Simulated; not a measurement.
Wanted: the native input for a run.

```yaml
Task: single point
Functional: PBE
Potentials_or_basis: built-in PAW
Cutoff: "420 eV (not typed: the program's choice for these potentials)"
k_mesh: 10 × 10 × 10
Occupations: fermi-dirac, width 0.05 eV
Spin: collinear spin, ferromagnetic start
Starting_moments: "[0.0, 4.0, 0.0, 0.0] μB"
```

Crystal: MnAuO2.

```
Au Mn O
1.0
     1.58104    0.91281    6.15435
    -1.58104    0.91281    6.15435
     0.00000   -1.82563    6.15435
Au Mn O
1 1 2
Cartesian
  -0.0841 0.0510 -0.0169
  -0.0199 0.0042 9.2481
  0.0457 0.0225 2.0242
  0.0137 -0.0553 16.3925
```

The cell comes from a database or a generator and needn't be the stable form of this composition.

The cell isn't the ideal one: atoms moved at random, drawn with an rms of 0.05 Å.

These files were run (other wordings do the same):

input.yaml

```yaml
crystal:
  lattice:
    - [1.5810380075, 0.9128127192, 6.1543510072]
    - [-1.5810380075, 0.9128127192, 6.1543510072]
    - [0.0, -1.8256254384, 6.1543510072]
  atoms:
    - { symbol: Au, position: [-0.018195, 0.035003, -0.019556] }
    - { symbol: Mn, position: [0.495382, 0.507952, 0.499364], spin: 4.0 }
    - { symbol: O, position: [0.128201, 0.099297, 0.101402] }
    - { symbol: O, position: [0.882089, 0.873416, 0.908061] }
hamiltonian:
  xc: pbe
  pseudopotentials: { kind: paw }
magnetization:
  spin_polarized: true
kpoints:
  mp_grid: { grid: [10, 10, 10] }
scf:
  occupations: { method: fermi_dirac, width: 0.05 }
output:
  forces: true
  stress: true
  eigenvalues: true
```

Potentials or basis: built-in PAW.

Run with:

```bash
$ dft run input.yaml --threads 2 --pin off --max-ram 5120MiB --backend cpu --events-out ev --progress --plain --runs-dir out
```

Results of the run:

The pressure is -5.3 GPa, the largest force is 1.093 eV/Å and the band gap on the k mesh is none (metal or under the smearing width). The net moment is 4.00 μB per cell and the absolute moment is 4.12 μB per cell. The site moments are Au -0.02; Mn +3.44; O +0.01, +0.02 μB.

Caveat: the pressure holds a Pulay correction of +0.5 GPa for the finite cutoff; a cell with one magnetic atom can't hold antiferromagnetic order, which such compounds often take; semilocal functionals often make such compounds metallic where correlation or magnetic order opens a gap, which also shifts bond lengths.

Wall time 100 s on 2 threads of Intel(R) Xeon(R) Processor @ 2.70GHz (shared host), peak memory 1.3 GiB.
